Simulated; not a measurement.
# SrAg4Sb2: from the listed structure to its properties

This session takes SrAg4Sb2 and sets out to relax cell and atoms and compute bands, density of states and charges.

Method: DFT r2SCAN, scalar-relativistic, plane waves, PAW.

**Measured values to compare with.**

“Fermiology and transport properties of the proposed topological crystalline insulator SrAg4Sb2”, 2024, arxiv:2404.14561 quotes, for a bulk crystal of SrAg4Sb2: lattice constant a 4.7404 ± 0.0004 Å; lattice constant c 25.029 ± 0.002 Å.

How close the calculation comes is told below.

### Step 1. Starting point

Symmetry: R-3m, No. 166, trigonal system. The conventional cell has a = 4.740 Å, b = 4.740 Å, c = 25.029 Å, α = 90.00°, β = 90.00°, γ = 120.00°. Around Sr (site symmetry -3m) lie 6 Sb at 3.37 Å and 8 Ag at 3.55 to 3.74 Å. Around Ag (site symmetry 3m) lie 4 Sb at 2.82 to 3.16 Å and 6 Ag at 2.92 to 3.00 Å. Ag (site symmetry 3m) has 3 Sb at 2.80 Å and 3 Ag at 2.92 Å in its first shell of neighbours. Around Sb (site symmetry 3m) lie 7 Ag at 2.80 to 3.16 Å and 3 Sr at 3.37 Å.

As a file:

```
Sr Ag Sb
1.0
     2.37020    1.36844    8.34300
    -2.37020    1.36844    8.34300
     0.00000   -2.73687    8.34300
Sr Ag Sb
1 4 2
Direct
  0.00000 0.00000 0.00000
  0.14193 0.14193 0.14193
  0.85807 0.85807 0.85807
  0.43502 0.43502 0.43502
  0.56498 0.56498 0.56498
  0.25457 0.25457 0.25457
  0.74543 0.74543 0.74543
```

Source of the structure: the Crystallography Open Database.

### Step 2. A first look at the start

Contents of input.yaml:

```yaml
crystal:
  lattice:
    - [2.3702, 1.368435608, 8.343]
    - [-2.3702, 1.368435608, 8.343]
    - [0.0, -2.7368712161, 8.343]
  atoms:
    - { symbol: Sr, position: [0.0, 0.0, 0.0] }
    - { symbol: Ag, position: [0.14193, 0.14193, 0.14193] }
    - { symbol: Ag, position: [0.85807, 0.85807, 0.85807] }
    - { symbol: Ag, position: [0.43502, 0.43502, 0.43502] }
    - { symbol: Ag, position: [0.56498, 0.56498, 0.56498] }
    - { symbol: Sb, position: [0.254571, 0.254571, 0.254571] }
    - { symbol: Sb, position: [0.745429, 0.745429, 0.745429] }
basis:
  ecutwfc: 500
kpoints:
  mp_grid: { grid: [6, 6, 6] }
hamiltonian:
  xc: r2scan
scf:
  occupations: { method: gaussian, width: 0.1 }
output:
  forces: true
  stress: true
  eigenvalues: true
```

Started as:

```
$ dft run input.yaml --threads 2 --pin off --max-ram 5120MiB --backend cpu --events-out ev --progress --plain --runs-dir out
```

Output, cut to the lines that bear on the results:

```text
Warning: RAYON_NUM_THREADS=2 ignored (pool sized by the plan → 2); use --threads N
[...]
Pseudopotentials: kind: paw
Pseudopotential: Sr, paw, valence charge 10, recommended cutoff 500 eV (meta_gga), Sr.paw
Pseudopotential: Ag, paw, valence charge 19, recommended cutoff 500 eV (meta_gga), Ag.paw
Pseudopotential: Sb, paw, valence charge 15, recommended cutoff 500 eV (meta_gga), Sb.paw
Functional definition: r2SCAN
[...]
Crystal: 7 atoms, lattice volume = 162.361 Å³
Basis set: ecut = 500 eV, 4123 PW (Γ), FFT grids on a1−a3, a2−a3, a3, exchange–correlation on 144×144×288 points (64 copies of the dense FFT grid, shifted against one another)
Bands: 70, of which v1, the nominal top of the filled ones, is band 58 counted from 1 (57 counted from 0)
Symmetry: 12 space group operations
Space group: R-3m (ITA 166), of the structure as read, at distance tolerance 5.5e-5 Å
k-points: 32 of 216
[...]
SCF iter   1: F=—  HF=-46971.622843 eV  |F-HF|=—  |Δ(HF+E_count)|=         —  Δρ=8.93e-3  dr2=1.72e-1  dr2_τ=1.26e-2  ethr=1.77e-3  ⟨swp⟩=8.7  Hψ=10013  notcnv=0  defer=18
[...]
SCF iter   8: F=-46971.659354 eV  HF=-46971.659354 eV  |F-HF|=3.27e-10  |Δ(HF+E_count)|=   7.47e-8  Δρ=4.92e-6  dr2=4.63e-8  dr2_τ=1.99e-9  ethr=8.62e-11  ⟨swp⟩=8.9  Hψ=11143  notcnv=0
[...]
SCF converged after 8 iterations
Free energy (F): -46971.659354 eV
[...]
E sigma→0 (E₀):  -46971.656468 eV
Entropy (-TS):   -0.005771 eV (-0.824 meV/atom)
Fermi energy:    13.142655 eV
[...]
--- Forces (eV/Å), atoms counted from 1 ---
  atom   1  Sr     0.00000000    -0.00000000     0.00000000
  atom   2  Ag     0.00000000    -0.00000000     0.02379213
  atom   3  Ag     0.00000000     0.00000000    -0.02379213
  atom   4  Ag     0.00000000    -0.00000000     0.02161304
  atom   5  Ag     0.00000000     0.00000000    -0.02161304
  atom   6  Sb     0.00000000    -0.00000000     0.12296959
  atom   7  Sb     0.00000000     0.00000000    -0.12296959
[...]
--- Stress (GPa, compression-positive) ---
        0.724618      -0.000000       0.000000
        0.000000       0.724618      -0.000000
        0.000000      -0.000000       1.299811
  P = ⅓ Tr σ = 0.9163 GPa (9.163 kbar)
--- Band table (eV; the first three rows and the last of 32) ---
[...]
```

Wall time 24 s (2 threads of Oxide Virtual Turin-like (Zen 5), shared host); peak memory 1.1 GiB.

Read-out: pressure 0.9 GPa, largest force 0.12 eV/Å, gap on this mesh none (metal). The gap decides the next run's mesh: 12×12×12 points.

### Step 3. Full relaxation

Edit input.yaml of step 2 so:

```diff
@@ -16,3 +16,3 @@
 kpoints:
-  mp_grid: { grid: [6, 6, 6] }
+  mp_grid: { grid: [12, 12, 12] }
 hamiltonian:
@@ -25 +25,10 @@
   eigenvalues: true
+  write_density: true
+  write_potential: true
+  elf: true
+  volumetric_format: npy
+relax:
+  adjacent_minimum: "off"
+  f_tol: 0.005
+  max_steps: 80
+  cell: { stress_tol: 0.05 }
```

Started as:

```
$ dft run input.yaml --threads 2 --pin off --max-ram 5120MiB --backend cpu --events-out ev --progress --plain --runs-dir out
```

Output:

```text
Warning: RAYON_NUM_THREADS=2 ignored (pool sized by the plan → 2); use --threads N
basis.fft_grid_basis auto: the FFT boxes are laid along the combinations [[1, -1, 0], [0, 1, 0], [0, -1, 1]] of the cell's own vectors, 4.740, 8.780 and 4.740 Å long. The dense box has 36×72×36 points. Along the cell's own vectors, as sized, it would have 72×72×72, 4.00 times as many. Of the 12 symmetry operations that the crystal satisfies within crystal.symmetry.tolerance (time reversal apart; of a slab, those that keep its plane) the dense box along the cell's own vectors carries 12, and the one as laid loses 8 of those. basis.fft_grid_basis: typed keeps the cell's own vectors: state it where this run's energies or levels are differenced outside the engine with another run's, or held beside a run that keeps those vectors. Those combinations have planes normal to reciprocal vector 3, as the cell's own vectors have. Each planar average written beside output.write_density, output.write_potential has a row for each plane of the box: 36. The volumetric files lie along those combinations, not along the cell's own vectors: a cube or XSF file states them, and fields.json those of NumPy files.
Engine: dft, x86_64-unknown-linux-gnu
[... 5 set-up lines as earlier in the session ...]
  parameter k0 = 0.174
  parameter k1 = 0.065
  parameter a1 = 4.9479
  exchange = r2scan_x(k0 = k0, k1 = k1, a1 = a1)
  correlation = r2scan_c
Crystal: 7 atoms, lattice volume = 162.361 Å³
Basis set: ecut = 500 eV, 4123 PW (Γ), FFT grids on a1−a2, a2, −a2+a3, exchange–correlation on 144×288×144 points (64 copies of the dense FFT grid, shifted against one another)
Bands: 70, of which v1, the nominal top of the filled ones, is band 58 counted from 1 (57 counted from 0)
[... 2 set-up lines as earlier in the session ...]
k-points: 189 of 1728
Non-local potential: Sr, projectors of the file, l = 0: 3, l = 1: 2, l = 2: 2
Non-local potential: Ag, projectors of the file, l = 0: 3, l = 1: 2, l = 2: 2, l = 3: 1
Non-local potential: Sb, projectors of the file, l = 0: 2, l = 1: 2, l = 2: 2, l = 3: 2
PAW form: soft (Blöchl's): semilocal exchange-correlation on the pseudo side does not see the compensation charge
PAW frozen core: Sr, regenerated for the run's functional (the file was generated under x = pbe(κ = 0.804, μ = 0.2195149727645171), c = pbe(β = 0.06672455060314922))
PAW frozen core: Ag, regenerated for the run's functional (the file was generated under x = pbe(κ = 0.804, μ = 0.2195149727645171), c = pbe(β = 0.06672455060314922))
PAW frozen core: Sb, regenerated for the run's functional (the file was generated under x = pbe(κ = 0.804, μ = 0.2195149727645171), c = pbe(β = 0.06672455060314922))
PAW one-centre angular grid: Sr, 302 points (default); XC on 160 Gauss nodes
PAW one-centre angular grid: Ag, 590 points (default); XC on 160 Gauss nodes
PAW one-centre angular grid: Sb, 590 points (default); XC on 160 Gauss nodes
Initial density: superposition of atomic densities (neutral atoms: chi_scale 0, normalization atom), corrected by the library's trained network
Initial wavefunctions: pseudopotential atomic-orbital guess
Functional: x = r2scan, c = r2scan; τ floored in thin density (d = 2e-4 eV/Å³)
SCF iter   1: F=—  HF=-46971.648291 eV  |F-HF|=—  |Δ(HF+E_count)|=         —  Δρ=9.01e-3  dr2=1.83e-1  dr2_τ=1.25e-2  ethr=1.77e-3  ⟨swp⟩=8.3  Hψ=58346  notcnv=0  defer=150
preconditioner: auto → Kerker (q_TF=auto, 2.580 Å⁻¹)  [metal: Δε(μ)=0.062 eV  Ē_g=10.375 eV  σ=0.100 eV  W_gap=0.33  n_scr=42 (ndim 8)  ℏωp=22.9 eV  f_vac=0.000  D(μ)=0.58/eV (n_scr^D=2)]
SCF iter   2: F=—  HF=-46971.684152 eV  |F-HF|=—  |Δ(HF+E_count)|=   3.59e-2  Δρ=4.48e-3  dr2=4.37e-2  dr2_τ=2.65e-3  ethr=1.58e-4  ⟨swp⟩=2.3  Hψ=21068  notcnv=0  defer=938
SCF iter   3: F=—  HF=-46971.683199 eV  |F-HF|=—  |Δ(HF+E_count)|=   9.53e-4  Δρ=1.85e-3  dr2=1.33e-2  dr2_τ=1.74e-4  ethr=3.77e-5  ⟨swp⟩=1.8  Hψ=12645  notcnv=0  defer=938
SCF iter   4: F=—  HF=-46971.681682 eV  |F-HF|=—  |Δ(HF+E_count)|=   1.52e-3  Δρ=6.46e-4  dr2=1.23e-3  dr2_τ=2.33e-5  ethr=1.14e-5  ⟨swp⟩=2.0  Hψ=17533  notcnv=0  defer=938
SCF iter   5: F=—  HF=-46971.681646 eV  |F-HF|=—  |Δ(HF+E_count)|=   3.59e-5  Δρ=2.13e-4  dr2=1.27e-4  dr2_τ=5.07e-6  ethr=1.06e-6  ⟨swp⟩=2.0  Hψ=18025  notcnv=0  defer=938
SCF iter   6: F=—  HF=-46971.681652 eV  |F-HF|=—  |Δ(HF+E_count)|=   6.39e-6  Δρ=8.62e-5  dr2=3.51e-5  dr2_τ=7.97e-7  ethr=1.09e-7  ⟨swp⟩=2.0  Hψ=20001  notcnv=0  defer=938
SCF iter   7: F=—  HF=-46971.681659 eV  |F-HF|=—  |Δ(HF+E_count)|=   7.09e-6  Δρ=4.48e-5  dr2=7.88e-6  dr2_τ=1.84e-7  ethr=3.02e-8  ⟨swp⟩=2.2  Hψ=18350  notcnv=0  defer=955
SCF iter   8: F=—  HF=-46971.681659 eV  |F-HF|=—  |Δ(HF+E_count)|=   8.66e-7  Δρ=1.62e-5  dr2=1.00e-6  dr2_τ=3.36e-8  ethr=6.79e-9  ⟨swp⟩=2.0  Hψ=17110  notcnv=0  defer=955
SCF iter   9: F=—  HF=-46971.681659 eV  |F-HF|=—  |Δ(HF+E_count)|=   3.08e-8  Δρ=5.37e-6  dr2=1.41e-7  dr2_τ=2.29e-9  ethr=8.65e-10  ⟨swp⟩=2.0  Hψ=17649  notcnv=0  defer=955
SCF iter  10: F=-46971.681659 eV  HF=-46971.681659 eV  |F-HF|=9.95e-9  |Δ(HF+E_count)|=   2.57e-9  Δρ=2.47e-6  dr2=2.20e-8  dr2_τ=4.79e-10  ethr=8.62e-11  ⟨swp⟩=15.9  Hψ=103014  notcnv=0
SCF 1 converged in 10 iterations: F = -46971.681659 eV  dr2 = 2.20e-8
relax step   1: F+E_penalty+E_count = -46971.68165852 eV  Δ(F+E_penalty+E_count) = +0.000e0 eV  max|allowed force component| = 7.704e-2 eV/Å  Δτ_max = 0.0000 Å  P = +1.006 GPa  Ω = 162.361 Å³  (10 SCF iters, dr2 threshold 1.00e-7 eV, accepted)
[... 14 lines left out ...]
relax step   2: F+E_penalty+E_count = -46971.68599824 eV  Δ(F+E_penalty+E_count) = -4.340e-3 eV  max|allowed force component| = 1.118e-1 eV/Å  Δτ_max = 0.0127 Å  P = -0.626 GPa  Ω = 166.332 Å³  energy of the carried Pulay correction = -1.106e-3 eV  (7 SCF iters, dr2 threshold 7.00e-7 eV, accepted)
[... 12 lines left out ...]
relax step   3: F+E_penalty+E_count = -46971.69090781 eV  Δ(F+E_penalty+E_count) = -4.910e-3 eV  max|allowed force component| = 1.483e-2 eV/Å  Δτ_max = 0.0154 Å  P = -0.048 GPa  Ω = 165.225 Å³  energy of the carried Pulay correction = -8.004e-4 eV  (7 SCF iters, dr2 threshold 7.00e-7 eV, accepted)
[... 12 lines left out ...]
relax step   4: F+E_penalty+E_count = -46971.69114416 eV  Δ(F+E_penalty+E_count) = -2.363e-4 eV  max|allowed force component| = 8.441e-3 eV/Å  Δτ_max = 0.0040 Å  P = +0.015 GPa  Ω = 165.030 Å³  energy of the carried Pulay correction = -7.461e-4 eV  (8 SCF iters, dr2 threshold 1.38e-8 eV, accepted)
[... 12 lines left out ...]
relax step   5: F+E_penalty+E_count = -46971.69117729 eV  Δ(F+E_penalty+E_count) = -3.313e-5 eV  max|allowed force component| = 9.201e-4 eV/Å  Δτ_max = 0.0032 Å  P = -0.001 GPa  Ω = 165.070 Å³  energy of the carried Pulay correction = -7.572e-4 eV  (8 SCF iters, dr2 threshold 4.45e-9 eV, accepted)
[... 11 lines left out ...]
relax step   6: F+E_penalty+E_count = -46971.69197521 eV  Δ(F+E_penalty+E_count) = -7.979e-4 eV  max|allowed force component| = 9.503e-4 eV/Å  Δτ_max = 0.0000 Å  P = +0.004 GPa  Ω = 165.070 Å³  stress off target by 7.26e-3 GPa  SCF on the basis re-selected at this cell (its energy is not comparable with the rows above)  (6 SCF iters)
basis re-selected at this cell: Δ(F+E_penalty+E_count) = -7.979e-4 eV, ΔP = +0.005 GPa vs the last step (what re-selecting the basis moved, of the pressure what is left beyond the Pulay correction that the steps carried, after the strain that the cell walked since its last selection, with what the two solves' SCF thresholds leave and, on support functions, any second-order correction that the steps lacked; it is no measure of the basis error at this ecutwfc). This SCF's stress stands 7.26e-3 GPa from its target on what of the cell is left free (relax.cell.stress_tol is 5.00e-2 GPa) and its largest allowed force component is 9.50e-4 eV/Å (relax.f_tol is 5.00e-3 eV/Å): within both
SCF converged after 6 iterations
Free energy (F): -46971.691975 eV
Harris-Foulkes:  -46971.691975 eV  (|F-HF|=2.18e-11)
Internal energy: -46971.688775 eV  (E = F + TS)
E sigma→0 (E₀):  -46971.690375 eV
Entropy (-TS):   -0.003200 eV (-0.457 meV/atom)
Fermi energy:    12.774361 eV
--- Per-component energies (eV) ---
  E_band       = -1720.188597
  E_kinetic    = 2771.310126
  E_local      = -18016.026077  (includes V_loc(G=0)·N_el)
  E_nonlocal   = 1256.823101
  E_hartree    = 8187.915811
  E_xc         = -1131.226823
  E_vxc        = -1434.023584  (∫ρ·V_xc dr)
  E_paw        = -27614.350394  (= ΣΔE_a)
  E_vpaw       = -2773.233648  (= ΣTr[D̂ρ^β])
  E_aug_tail   = 0.000230  (compensation charges beyond the density's cutoff)
  E_vtau       = 99.130265  (kinetic-family band-sum trace: ∫τ·v_τ [+ j·A + Jᵃ·Aᵃ] dr)
  E_ewald      = -12424.963544
  E_core_change = -1.171206  (= ΣΔE_core)
  E_smearing   = -0.003200  (= −TS)
  E_closure    = 0.000000  (closes the sum)
  Σ components = -46971.691975   (vs F -46971.691975, Δ=0.00e0)
--- Forces (eV/Å), atoms counted from 1 ---
  atom   1  Sr     0.00000000     0.00000000     0.00000000
  atom   2  Ag     0.00000000    -0.00000000     0.00031442
  atom   3  Ag     0.00000000     0.00000000    -0.00031442
  atom   4  Ag     0.00000000    -0.00000000     0.00095031
  atom   5  Ag     0.00000000     0.00000000    -0.00095031
  atom   6  Sb     0.00000000     0.00000000    -0.00071749
  atom   7  Sb     0.00000000    -0.00000000     0.00071749
  max |Σ_I F_I| component: 1.16e-18 eV/Å
--- Stress (GPa, compression-positive) ---
        0.002015       0.000000       0.000000
        0.000000       0.002015      -0.000000
        0.000000      -0.000000       0.007265
  P = ⅓ Tr σ = 0.0038 GPa (0.038 kbar)
--- Band table (eV; the first three rows and the last of 189) ---
  k-point 0: bands = ["-82.2793", "-82.2788", "-82.1576", "-82.1526", "-44.9168", "-44.9168", "-44.9160", "-44.9160", "-44.8771", "-44.8680", "-44.8114", "-44.8035", "-44.7862", "-44.7862", "-44.7550", "-44.7550", "-24.5063", "-16.8697", "-16.8694", "-16.8694", "-16.8694", "-16.8691", "-16.8691", "-16.8537", "-16.8537", "-16.8534", "-16.8534", "-5.9542", "-5.8943", "-5.8943", "1.7188", "2.3884", "6.4179", "6.4179", "6.8047", "6.8047", "6.9851", "6.9851", "7.0639", "7.0639", "7.0983", "7.2512", "7.2671", "7.8465", "7.8465", "8.0622", "8.1585", "8.2205", "8.2205", "8.3702", "8.3702", "8.5635", "8.5635", "11.7898", "12.2448", "12.2448", "13.0541", "13.1012", "13.1012", "13.8288", "14.3743", "15.2613", "15.2613", "16.4980", "16.4980", "16.9526", "16.9526", "17.1006", "17.2799", "17.8752"]
[... 3 lines left out ...]
--- Relaxed structure (5 steps of the walk, 5 accepted, 1 SCFs on fresh bases) ---
  F+E_penalty+E_count = -46971.69197521 eV   max|allowed force component| = 9.503e-4 eV/Å   (the final SCF, on the basis selected at the relaxed cell)
  cell:  # Å, volume = 165.0698 Å³
    - [2.3759424310242956, 1.371751002114068, 8.441217624770225]
    - [-2.3759424310242956, 1.371751002114068, 8.441217624770225]
    - [1.464881541548405e-34, -2.7435020042787257, 8.441217624762004]
  atoms:
    - { symbol: Sr, position: [-1.980244032343486e-20, -1.9802440323434893e-20, -1.9802440322867216e-20] }
    - { symbol: Ag, position: [0.14276302598284463, 0.14276302598284463, 0.14276302598284463] }
    - { symbol: Ag, position: [0.8572369740171552, 0.8572369740171552, 0.8572369740171553] }
    - { symbol: Ag, position: [0.4356276338710884, 0.4356276338710884, 0.4356276338710884] }
    - { symbol: Ag, position: [0.5643723661289115, 0.5643723661289115, 0.5643723661289115] }
    - { symbol: Sb, position: [0.25462956302907436, 0.25462956302907436, 0.25462956302907436] }
    - { symbol: Sb, position: [0.7453704369709258, 0.7453704369709258, 0.7453704369709255] }
```

It took 13 min on 2 threads of Oxide Virtual Turin-like (Zen 5), shared host; peak memory 2.2 GiB.

The steps of the relaxation:

| step | E - E(step 1) (eV/cell) | largest force component (eV/Å) | pressure (GPa) | volume (Å³) |
| --- | --- | --- | --- | --- |
| 1 | 0.0000 | 0.0770 | 1.01 | 162.36 |
| 2 | -0.0043 | 0.1118 | -0.63 | 166.33 |
| 3 | -0.0092 | 0.0148 | -0.05 | 165.23 |
| 4 | -0.0095 | 0.0084 | 0.01 | 165.03 |
| 5 | -0.0095 | 0.0009 | 0.00 | 165.07 |
| 6 | -0.0103 | 0.0009 | 0.00 | 165.07 |

Step 1 is the start. Step 6 repeats the geometry before it on a plane-wave basis chosen anew for that cell, so its energy need not be comparable with the rows above.

Lengths and angles in the start's conventional setting:

|  | before | after | change |
| --- | --- | --- | --- |
| a (Å) | 4.740 | 4.752 | +0.2 % |
| b (Å) | 4.740 | 4.752 | +0.2 % |
| c (Å) | 25.029 | 25.324 | +1.2 % |
| volume (Å³/atom) | 23.19 | 23.58 | +1.7 % |
| shortest distance (Å) | 2.796 | 2.808 | +0.4 % |
| space group (0.01 Å) | R-3m | R-3m | same |

Forces and stress were held to the start's 12 operations: a distortion of lower symmetry was not tested.

Axes a, b and c in the maps are those of this run's conventional cell (a, b, c = 4.752, 4.752, 25.324 Å).

Density in a lattice plane of the grid's cell (edges 4.75 and 25.32 Å, at 0.000 of the third edge), which holds Sr and Ag and Sb.

Values in e/Å³, 12 rows by 6 columns:
```
 0.10  0.09  0.18  0.31  0.18  0.09
 5.93  0.65  0.10  0.11  0.10  0.66
21.41  1.09  0.18  0.14  0.18  1.09
 0.06  0.05  0.05  0.10  0.05  0.05
 9.40  0.95  0.18  0.22  0.18  0.95
 0.10  0.08  0.10  0.17  0.10  0.08
 9.40  0.95  0.18  0.22  0.18  0.95
 0.06  0.05  0.05  0.10  0.05  0.05
21.41  1.09  0.18  0.14  0.18  1.09
 5.93  0.66  0.10  0.11  0.10  0.65
 0.10  0.09  0.18  0.31  0.18  0.09
 1.00  1.38  0.05  0.04  0.05  1.38
```
Columns run along the first of these edges and rows up along the second, over one cell in 6 and 12 even steps from the bottom left corner. Atoms in the plane (fractional): Sr at (0.00, 0.00), Ag at (1.00, 0.14), Ag at (1.00, 0.86), Ag at (1.00, 0.44), Ag at (0.00, 0.56), Sb at (0.00, 0.25), Sb at (1.00, 0.75).

ELF in the same plane.

Values, 12 rows by 6 columns:
```
0.16 0.17 0.40 0.41 0.40 0.17
0.55 0.27 0.13 0.14 0.13 0.27
0.00 0.29 0.40 0.19 0.40 0.29
0.32 0.16 0.03 0.08 0.03 0.16
0.63 0.31 0.40 0.52 0.40 0.31
0.08 0.09 0.13 0.13 0.13 0.09
0.63 0.31 0.40 0.52 0.40 0.31
0.32 0.16 0.03 0.08 0.03 0.16
0.00 0.29 0.40 0.19 0.40 0.29
0.55 0.27 0.13 0.14 0.13 0.27
0.16 0.17 0.40 0.41 0.40 0.17
0.00 0.86 0.03 0.09 0.03 0.86
```
Columns run along the first of these edges and rows up along the second, over one cell in 6 and 12 even steps from the bottom left corner. Atoms in the plane (fractional): Sr at (0.00, 0.00), Ag at (1.00, 0.14), Ag at (1.00, 0.86), Ag at (1.00, 0.44), Ag at (0.00, 0.56), Sb at (0.00, 0.25), Sb at (1.00, 0.75).

Both are smooth fields of the valence electrons: close to the nuclei they are not physical.

The highest ELF values outside the cores: 0.72 beside Sb, off the lines to its neighbours, 1.5 Å from Sb.

(Continued in part 2 of 2.)
